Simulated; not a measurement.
# CuO2: magnetic states, part 2 of 4

The task, for CuO2: test the held total moment.

DFT PBEsol, scalar-relativistic, plane waves, PAW. Earlier steps stand in the parts before.

### 7 Held total moment set to 2 μB

The input, input.yaml:

```yaml
crystal:
  lattice:
    - [1.412615, -5.210747, 0.0]
    - [1.412615, 5.210747, 0.0]
    - [0.0, 0.0, 4.343424]
  atoms:
    - { symbol: Cu, position: [0.832747, 0.167253, 0.25] }
    - { symbol: Cu, position: [0.167253, 0.832747, 0.75] }
    - { symbol: O, position: [0.448514, 0.551486, 0.25] }
    - { symbol: O, position: [0.551486, 0.448514, 0.75] }
    - { symbol: O, position: [0.21103, 0.78897, 0.25] }
    - { symbol: O, position: [0.78897, 0.21103, 0.75] }
basis:
  ecutwfc: 420
kpoints:
  mp_grid: { grid: [14, 14, 8] }
hamiltonian:
  xc: pbesol
scf:
  occupations: { method: gaussian, width: 0.1 }
  lower_state_search: "off"
output:
  forces: true
  stress: true
  eigenvalues: true
magnetization:
  spin_polarized: true
  initial_magnetization: 2.0
  spin_locking: { lock_magnetization: hard }
```

Launch:

```bash
> dft run input.yaml --threads 1 --pin off --max-ram 2560MiB --backend cpu --events-out ev --progress --plain --runs-dir out
```

Standard output:

```text
Warning: output.stress: scf.convergence.dr2_threshold = 1e-7 eV (the SCF's general default) is looser than the 6e-10 eV advised for a printed stress (1e-10 eV for each atom of the cell: 6). What an SCF threshold leaves in a stress goes as its square root, and in the free energy as the threshold itself, and one threshold admits the most on a small cell: of the crystals measured, under no hybrid functional and no lock of the moments, on runs that ended without the residual-converged pass, on stresses that held no estimate of that error, the worst erred by over 100 MPa in a component at 1e-7 eV an atom and by under 5 at 1e-10. Set scf.convergence.dr2_threshold to 6e-10 eV or tighter. The threshold is an SCF's pass mark: one that does not reach it within its budget of iterations ends unconverged, or closes short of it on a stop that the run arms, and scf.convergence.dr2_threshold's page says what that costs each kind of run
Warning: RAYON_NUM_THREADS=1 ignored (pool sized by the plan → 1); use --threads N
Engine: dft, x86_64-unknown-linux-gnu
Pseudopotentials: kind: paw
Pseudopotential: Cu, paw, valence charge 19, recommended cutoff 420 eV (normal), Cu.paw
Pseudopotential: O, paw, valence charge 6, recommended cutoff 420 eV (normal), O.paw
Functional definition: PBEsol
  exchange = pbesol_x
  correlation = pbesol_c
Crystal: 6 atoms, lattice volume = 63.942 Å³
Basis set: ecut = 420 eV, 1259 PW (Γ), exchange–correlation on 80×80×60 points (8 copies of the dense FFT grid, shifted against one another)
Bands: 39, of which v1, the nominal top of the filled ones, is band 31 counted from 1 (30 counted from 0)
Symmetry: 8 space group operations
Space group: Cmcm (ITA 63), of the structure as read, at distance tolerance 4.0e-5 Å
Magnetic group: BNS 63.457 (UNI 555), of the structure as read, at distance tolerance 4.0e-5 Å
k-points: 285 of 1568
Non-local potential: Cu, projectors of the file, l = 0: 3, l = 1: 2, l = 2: 3, l = 3: 1
Non-local potential: O, projectors of the file, l = 0: 2, l = 1: 2, l = 2: 1
PAW form: soft (Blöchl's): semilocal exchange-correlation on the pseudo side does not see the compensation charge
PAW frozen core: Cu, regenerated for the run's functional, and the local potential with it (the file was generated under x = pbe(κ = 0.804, μ = 0.2195149727645171), c = pbe(β = 0.06672455060314922))
PAW frozen core: O, regenerated for the run's functional, and the local potential with it (the file was generated under x = pbe(κ = 0.804, μ = 0.2195149727645171), c = pbe(β = 0.06672455060314922))
PAW one-centre angular grid: Cu, 590 points (default); XC on 64 Gauss nodes
PAW one-centre angular grid: O, 110 points (default); XC on 64 Gauss nodes
Initial density: superposition of atomic densities (chi_scale 0.1, normalization cell, long waves kept (reshape's long-wave potential 0.24 eV rms))
Starting moments: Σ|m| = 2 μB on 6 of 6 sites
Initial wavefunctions: pseudopotential atomic-orbital guess
Functional: x = pbesol(κ = 0.804, μ = 0.12345679012345678), c = pbesol(β = 0.046)
SCF iter   1: F=—  HF=-15411.325028 eV  |F-HF|=—  |Δ(HF+E_count)|=         —  Δρ=7.34e-2 (↑4.67e-2 ↓7.34e-2)  dr2=1.33e1  dr2_m=1.61e-1  M=2.000 μB ∫|m|=2.009 μB  β_m=0.30  ethr=3.10e-3  ⟨swp⟩=5.2  Hψ=78829  notcnv=0  defer=31
preconditioner: auto → Kerker (q_TF=auto, 2.714 Å⁻¹)  [metal: Δε(μ)=0.002 eV  Ē_g=12.452 eV  σ=0.100 eV  W_gap=0.01  n_scr=14 (ndim 8)  ℏωp=31.5 eV  f_vac=0.075  D(μ)=4.36/eV (n_scr^D=44)]
spin=Collinear: Kerker preconditioning applied to the charge; magnetization (m = ρ↑ − ρ↓) channel mixes plain (no charge-response kernel on spin).
SCF iter   2: F=—  HF=-15410.840579 eV  |F-HF|=—  |Δ(HF+E_count)|=   4.84e-1  Δρ=5.33e-2 (↑5.33e-2 ↓5.20e-2)  dr2=3.10e0  dr2_m=1.66e-1  M=2.000 μB ∫|m|=2.018 μB  β_m=0.27  ethr=3.10e-3  ⟨swp⟩=2.4  Hψ=38880  notcnv=0  defer=1176
SCF iter   3: F=—  HF=-15410.735874 eV  |F-HF|=—  |Δ(HF+E_count)|=   1.05e-1  Δρ=2.67e-2 (↑2.67e-2 ↓2.34e-2)  dr2=4.78e-1  dr2_m=1.30e-1  M=2.000 μB ∫|m|=2.020 μB  β_m=0.14  ethr=3.10e-3  ⟨swp⟩=2.2  Hψ=35530  notcnv=0  defer=1292
SCF iter   4: F=—  HF=-15410.846986 eV  |F-HF|=—  |Δ(HF+E_count)|=   1.11e-1  Δρ=2.46e-2 (↑2.46e-2 ↓2.17e-2)  dr2=4.72e-1  dr2_m=8.36e-2  M=2.000 μB ∫|m|=2.028 μB  β_m=0.10  ethr=7.71e-4  ⟨swp⟩=2.0  Hψ=25106  notcnv=0  defer=1346
SCF iter   5: F=—  HF=-15410.951588 eV  |F-HF|=—  |Δ(HF+E_count)|=   1.05e-1  Δρ=1.56e-2 (↑1.56e-2 ↓1.40e-2)  dr2=2.37e-1  dr2_m=4.33e-2  M=2.000 μB ∫|m|=2.038 μB  β_m=0.34  ethr=7.61e-4  ⟨swp⟩=2.0  Hψ=24685  notcnv=0  defer=1354
SCF iter   6: F=—  HF=-15411.020512 eV  |F-HF|=—  |Δ(HF+E_count)|=   6.89e-2  Δρ=3.29e-3 (↑3.18e-3 ↓3.29e-3)  dr2=2.87e-2  dr2_m=5.92e-4  M=2.000 μB ∫|m|=2.064 μB  β_m=0.43  ethr=3.82e-4  ⟨swp⟩=2.2  Hψ=35175  notcnv=0  defer=1354
SCF iter   7: F=—  HF=-15411.015144 eV  |F-HF|=—  |Δ(HF+E_count)|=   5.37e-3  Δρ=2.95e-3 (↑1.99e-3 ↓2.95e-3)  dr2=2.94e-2  dr2_m=3.28e-4  M=2.000 μB ∫|m|=2.069 μB  β_m=0.65  ethr=4.62e-5  ⟨swp⟩=1.5  Hψ=28699  notcnv=0  defer=1329
SCF iter   8: F=—  HF=-15411.017095 eV  |F-HF|=—  |Δ(HF+E_count)|=   1.95e-3  Δρ=3.43e-3 (↑2.69e-3 ↓3.43e-3)  dr2=2.82e-2  dr2_m=3.03e-4  M=2.000 μB ∫|m|=2.071 μB  β_m=0.68  ethr=4.62e-5  ⟨swp⟩=1.0  Hψ=20916  notcnv=0  defer=1337
SCF iter   9: F=—  HF=-15411.014908 eV  |F-HF|=—  |Δ(HF+E_count)|=   2.19e-3  Δρ=1.11e-3 (↑1.11e-3 ↓6.54e-4)  dr2=1.83e-3  dr2_m=2.63e-4  M=2.000 μB ∫|m|=2.072 μB  β_m=0.84  ethr=4.55e-5  ⟨swp⟩=1.0  Hψ=21378  notcnv=0  defer=1343
SCF iter  10: F=—  HF=-15411.015283 eV  |F-HF|=—  |Δ(HF+E_count)|=   3.75e-4  Δρ=6.35e-4 (↑1.38e-4 ↓6.35e-4)  dr2=2.92e-4  dr2_m=5.94e-5  M=2.000 μB ∫|m|=2.072 μB  β_m=0.92  ethr=2.96e-6  ⟨swp⟩=2.2  Hψ=32485  notcnv=0  defer=1369
SCF iter  11: F=—  HF=-15411.015302 eV  |F-HF|=—  |Δ(HF+E_count)|=   1.85e-5  Δρ=1.80e-4 (↑1.47e-4 ↓1.80e-4)  dr2=2.17e-5  dr2_m=8.68e-6  M=2.000 μB ∫|m|=2.071 μB  β_m=0.96  ethr=4.71e-7  ⟨swp⟩=1.9  Hψ=30047  notcnv=0  defer=1369
SCF iter  12: F=—  HF=-15411.015311 eV  |F-HF|=—  |Δ(HF+E_count)|=   9.34e-6  Δρ=1.14e-4 (↑3.51e-5 ↓1.14e-4)  dr2=1.46e-5  dr2_m=1.34e-6  M=2.000 μB ∫|m|=2.071 μB  β_m=0.96  ethr=3.50e-8  ⟨swp⟩=2.0  Hψ=32899  notcnv=0  defer=1369
SCF iter  13: F=—  HF=-15411.015311 eV  |F-HF|=—  |Δ(HF+E_count)|=   1.81e-7  Δρ=2.50e-5 (↑2.50e-5 ↓2.06e-5)  dr2=7.09e-7  dr2_m=1.00e-7  M=2.000 μB ∫|m|=2.071 μB  β_m=0.98  ethr=2.36e-8  ⟨swp⟩=1.6  Hψ=24894  notcnv=0  defer=1369
SCF iter  14: F=—  HF=-15411.015312 eV  |F-HF|=—  |Δ(HF+E_count)|=   2.68e-7  Δρ=2.56e-5 (↑1.38e-5 ↓2.56e-5)  dr2=9.86e-7  dr2_m=2.68e-8  M=2.000 μB ∫|m|=2.071 μB  β_m=0.98  ethr=1.14e-9  ⟨swp⟩=2.1  Hψ=34193  notcnv=0  defer=1369
iter 15 met the thresholds in force, and the SCF goes on: an eigenvalue changes by 0.57 meV, over its tolerance of 0.50 meV (output.eigenvalues, Limitations)
SCF iter  15: F=-15411.015312 eV  HF=-15411.015312 eV  |F-HF|=3.88e-8  |Δ(HF+E_count)|=   1.05e-7  Δρ=4.67e-6 (↑4.67e-6 ↓3.97e-6)  dr2=4.33e-8  dr2_m=4.96e-10  M=2.000 μB ∫|m|=2.071 μB  β_m=0.91  ethr=1.61e-10  ⟨swp⟩=7.7  Hψ=94055  notcnv=0
SCF iter  16: F=-15411.015312 eV  HF=-15411.015312 eV  |F-HF|=3.79e-9  |Δ(HF+E_count)|=   1.48e-9  Δρ=2.60e-6 (↑9.87e-7 ↓2.60e-6)  dr2=5.70e-9  dr2_m=5.01e-10  M=2.000 μB ∫|m|=2.071 μB  ethr=6.99e-11  ⟨swp⟩=1.7  Hψ=59455  notcnv=0
SCF 1 converged in 16 iterations: F = -15411.015312 eV  dr2 = 5.70e-9
SCF converged after 16 iterations
Stability checked in part: among states of this total moment the steps that led to this state did not find it unstable. No probe was made; neither looks for a lower state of another moment (fixed_total_moment; see scf.lower_state_search)
an eigenvalue changed by more than its tolerance at an iteration that met the thresholds in force, so the SCF went on 1 time: the last check found none over its tolerance
Magnetization: 2.0000 μB (32.0000 up, 30.0000 down)
Absolute magnetization: 2.0726 μB (∫|ρ↑−ρ↓|, with the PAW one-centre terms)
Spin contamination: 0.0160 ħ² per cell (⟨S²⟩ above its minimum at these occupations)
Per-site moments (μB) at R_I (Å): [(0.24411659740511882, 0.7663001259711121), (0.2441165974051188, 0.7663001259711121), (0.4121036851233804, 0.7663001259711121), (0.41210368512338047, 0.7663001259711121), (0.275705519049309, 0.7831532600912476), (0.2757055190493093, 0.7831532600912476)]
Free energy (F): -15411.015312 eV
Harris-Foulkes:  -15411.015312 eV  (|F-HF|=3.79e-9)
Internal energy: -15411.001910 eV  (E = F + TS)
E sigma→0 (E₀):  -15411.008611 eV
Entropy (-TS):   -0.013401 eV (-2.234 meV/atom)
Fermi energy:    7.262899 (↑ 7.397562, ↓ 7.157434) eV
--- Per-component energies (eV) ---
  E_band       = -1113.436581
  E_kinetic    = 1273.241485
  E_local      = -12228.375371  (includes V_loc(G=0)·N_el)
  E_nonlocal   = 951.606466
  E_hartree    = 5236.370693
  E_xc         = -463.608786
  E_vxc        = -596.880703  (∫ρ·V_xc dr)
  E_paw        = -3830.847196  (= ΣΔE_a)
  E_vpaw       = -985.773413  (= ΣTr[D̂ρ^β])
  E_aug_tail   = 0.009465  (compensation charges beyond the density's cutoff)
  E_ewald      = -6349.952223
  E_core_change = 0.553556  (= ΣΔE_core)
  E_smearing   = -0.013401  (= −TS)
  E_closure    = 0.000000  (closes the sum)
  Σ components = -15411.015312   (vs F -15411.015312, Δ=0.00e0)
--- Forces (eV/Å), atoms counted from 1 ---
  atom   1  Cu     0.00000000    -0.07584075    -0.00000000
  atom   2  Cu     0.00000000     0.07584075     0.00000000
  atom   3  O      0.00000000     0.52818082     0.00000000
  atom   4  O      0.00000000    -0.52818082    -0.00000000
  atom   5  O      0.00000000    -0.63250358    -0.00000000
  atom   6  O      0.00000000     0.63250358     0.00000000
  max |Σ_I F_I| component: 1.11e-16 eV/Å
--- Stress (GPa, compression-positive) ---
       -9.932473       0.000000      -0.000000
        0.000000      -7.942417      -0.000000
       -0.000000      -0.000000      -4.173576
  P = ⅓ Tr σ = -7.3495 GPa (-73.495 kbar)
--- Band table (eV; the first three rows and the last of 570) ---
  k-point 0 ↑: bands = ["-106.0610", "-106.0606", "-63.7967", "-63.7953", "-63.6802", "-63.6777", "-63.1263", "-63.1222", "-12.0487", "-10.5519", "-10.4353", "-9.7742", "1.0327", "1.1581", "1.2203", "1.4949", "1.6142", "2.7267", "3.8078", "3.9602", "4.1755", "4.3840", "4.5667", "4.8347", "4.8710", "5.4748", "5.6490", "5.7072", "6.0041", "6.0792", "6.4833", "6.6965", "8.1746", "8.4425", "13.0959", "17.4133", "18.0922", "18.6514", "18.9202"]
  k-point 1 ↑: bands = ["-106.0610", "-106.0607", "-63.7966", "-63.7954", "-63.6801", "-63.6778", "-63.1262", "-63.1224", "-11.9972", "-10.6152", "-10.4090", "-9.7977", "0.9467", "1.1929", "1.2448", "1.4988", "1.6092", "2.8369", "3.6800", "3.9189", "4.1666", "4.3380", "4.6006", "4.8997", "4.9235", "5.1332", "5.4692", "5.7856", "5.9745", "6.5660", "6.5790", "6.6181", "8.1865", "8.4332", "13.3029", "17.3532", "17.6543", "18.7055", "19.1483"]
  k-point 2 ↑: bands = ["-106.0610", "-106.0607", "-63.7965", "-63.7955", "-63.6798", "-63.6781", "-63.1257", "-63.1228", "-11.8486", "-10.7922", "-10.3344", "-9.8654", "0.8515", "1.1162", "1.4105", "1.5100", "1.5951", "3.0932", "3.2159", "3.8468", "4.1472", "4.2534", "4.6680", "4.8477", "5.0380", "5.0589", "5.4471", "5.7107", "5.9531", "6.4230", "6.7675", "7.1250", "8.2194", "8.4058", "13.8730", "17.0694", "17.2147", "18.2155", "19.7799"]
  k-point 284 ↓: bands = ["-105.7367", "-105.7367", "-63.5303", "-63.5303", "-63.4584", "-63.4584", "-62.6646", "-62.6646", "-10.6993", "-10.6993", "-9.6140", "-9.6140", "1.8106", "1.8106", "1.8875", "1.8875", "2.5071", "2.5071", "3.6969", "3.6969", "4.3475", "4.3475", "4.9696", "4.9696", "5.4355", "5.4355", "5.6206", "5.6206", "7.2530", "7.2530", "7.8213", "7.8213", "8.7844", "8.7844", "16.7660", "16.7660", "17.0059", "17.0059", "21.9496"]
```

Wall time 1.7 min (1 thread of Intel Xeon at 2.70GHz, shared host); peak memory 1.1 GiB.

Result: -2568.5014 eV/atom at zero smearing, pressure -7.35 GPa, largest force 0.633 eV/Å and no gap on the mesh. Site moments in spheres: Cu +0.24 (×2), O +0.41 (×2), O +0.28 (×2) μB; cell moment 2.00 μB.

### 8 Held total moment set to 2.5 μB

Edit input.yaml of step 7 so:

```diff
@@ -27,3 +27,3 @@
   spin_polarized: true
-  initial_magnetization: 2.0
+  initial_magnetization: 2.5
   spin_locking: { lock_magnetization: hard }
```

Launch:

```bash
> dft run input.yaml --threads 1 --pin off --max-ram 2560MiB --backend cpu --events-out ev --progress --plain --runs-dir out
```

Standard output:

```text
[... 45 lines left out ...]
SCF 1 converged in 15 iterations: F = -15410.921983 eV  dr2 = 4.52e-9
SCF converged after 15 iterations
Stability checked in part: among states of this total moment the steps that led to this state did not find it unstable. No probe was made; neither looks for a lower state of another moment (fixed_total_moment; see scf.lower_state_search)
an eigenvalue changed by more than its tolerance at an iteration that met the thresholds in force, so the SCF went on 1 time: the last check found none over its tolerance
Magnetization: 2.5000 μB (32.2500 up, 29.7500 down)
Absolute magnetization: 2.5663 μB (∫|ρ↑−ρ↓|, with the PAW one-centre terms)
Spin contamination: 0.0111 ħ² per cell (⟨S²⟩ above its minimum at these occupations)
Per-site moments (μB) at R_I (Å): [(0.3305500373583388, 0.7663001259711121), (0.33055003735833843, 0.7663001259711121), (0.4969722546157851, 0.7663001259711121), (0.4969722546157853, 0.7663001259711121), (0.3321444442318267, 0.7831532600912476), (0.33214444423182643, 0.7831532600912476)]
Free energy (F): -15410.921983 eV
Harris-Foulkes:  -15410.921983 eV  (|F-HF|=1.84e-10)
Internal energy: -15410.903581 eV  (E = F + TS)
E sigma→0 (E₀):  -15410.912782 eV
Entropy (-TS):   -0.018402 eV (-3.067 meV/atom)
Fermi energy:    7.333270 (↑ 7.569725, ↓ 7.096815) eV
--- Per-component energies (eV) ---
  E_band       = -1112.448475
  E_kinetic    = 1273.335432
  E_local      = -12229.703724  (includes V_loc(G=0)·N_el)
  E_nonlocal   = 952.231554
  E_hartree    = 5237.443417
  E_xc         = -463.543296
  E_vxc        = -596.798461  (∫ρ·V_xc dr)
  E_paw        = -3831.277768  (= ΣΔE_a)
  E_vpaw       = -986.415730  (= ΣTr[D̂ρ^β])
  E_aug_tail   = 0.009470  (compensation charges beyond the density's cutoff)
  E_ewald      = -6349.952223
  E_core_change = 0.553556  (= ΣΔE_core)
  E_smearing   = -0.018402  (= −TS)
  E_closure    = -0.000000  (closes the sum)
  Σ components = -15410.921983   (vs F -15410.921983, Δ=0.00e0)
--- Forces (eV/Å), atoms counted from 1 ---
  atom   1  Cu     0.00000000    -0.12528717    -0.00000000
  atom   2  Cu     0.00000000     0.12528717     0.00000000
  atom   3  O      0.00000000     0.42347721     0.00000000
  atom   4  O      0.00000000    -0.42347721    -0.00000000
  atom   5  O      0.00000000    -0.46689392    -0.00000000
  atom   6  O      0.00000000     0.46689392     0.00000000
  max |Σ_I F_I| component: 0.00e0 eV/Å
--- Stress (GPa, compression-positive) ---
       -7.865417       0.000000      -0.000000
        0.000000      -6.947111      -0.000000
       -0.000000      -0.000000      -4.829478
  P = ⅓ Tr σ = -6.5473 GPa (-65.473 kbar)
--- Band table (eV; the first three rows and the last of 570) ---
  k-point 0 ↑: bands = ["-106.0895", "-106.0891", "-63.8133", "-63.8120", "-63.6838", "-63.6813", "-63.1901", "-63.1860", "-12.0904", "-10.6043", "-10.5001", "-9.8305", "1.0127", "1.1192", "1.1932", "1.4731", "1.5886", "2.6453", "3.7659", "3.9399", "4.1444", "4.3522", "4.5174", "4.8054", "4.8602", "5.4422", "5.5921", "5.6517", "5.9441", "6.0414", "6.4173", "6.5894", "8.1381", "8.3994", "13.0679", "17.3935", "18.0705", "18.6219", "18.8961"]
  k-point 1 ↑: bands = ["-106.0895", "-106.0891", "-63.8133", "-63.8120", "-63.6837", "-63.6814", "-63.1899", "-63.1862", "-12.0392", "-10.6668", "-10.4737", "-9.8545", "0.9231", "1.1657", "1.2059", "1.4768", "1.5837", "2.7604", "3.6351", "3.8956", "4.1355", "4.3065", "4.5558", "4.8700", "4.9068", "5.0978", "5.4366", "5.7254", "5.9155", "6.4964", "6.4983", "6.5462", "8.1498", "8.3903", "13.2733", "17.3308", "17.6326", "18.6778", "19.1188"]
  k-point 2 ↑: bands = ["-106.0894", "-106.0892", "-63.8131", "-63.8122", "-63.6834", "-63.6817", "-63.1895", "-63.1866", "-11.8913", "-10.8421", "-10.3985", "-9.9237", "0.8253", "1.0885", "1.3685", "1.4876", "1.5701", "3.0271", "3.1669", "3.8197", "4.1161", "4.2222", "4.6322", "4.8244", "5.0076", "5.0274", "5.4147", "5.6436", "5.8970", "6.3360", "6.6959", "7.0632", "8.1820", "8.3636", "13.8401", "17.0406", "17.1947", "18.1868", "19.7484"]
  k-point 284 ↓: bands = ["-105.6477", "-105.6477", "-63.4164", "-63.4164", "-63.3430", "-63.3430", "-62.6368", "-62.6368", "-10.6285", "-10.6285", "-9.5394", "-9.5394", "1.9177", "1.9177", "1.9562", "1.9562", "2.5544", "2.5544", "3.7525", "3.7525", "4.3950", "4.3950", "5.0401", "5.0401", "5.5056", "5.5056", "5.6782", "5.6782", "7.3330", "7.3330", "7.8962", "7.8962", "8.8860", "8.8860", "16.8141", "16.8141", "17.0360", "17.0360", "21.9683"]
```

It took 98 s on 1 thread of Intel Xeon at 2.70GHz, shared host; peak memory 1.1 GiB.

This run gives -2568.4855 eV/atom at zero smearing, pressure -6.55 GPa, largest force 0.467 eV/Å and no gap on the mesh. Site moments in spheres: Cu +0.33 (×2), O +0.50 (×2), O +0.33 (×2) μB; cell moment 2.50 μB.

(Part 2 of 4 ends here.)
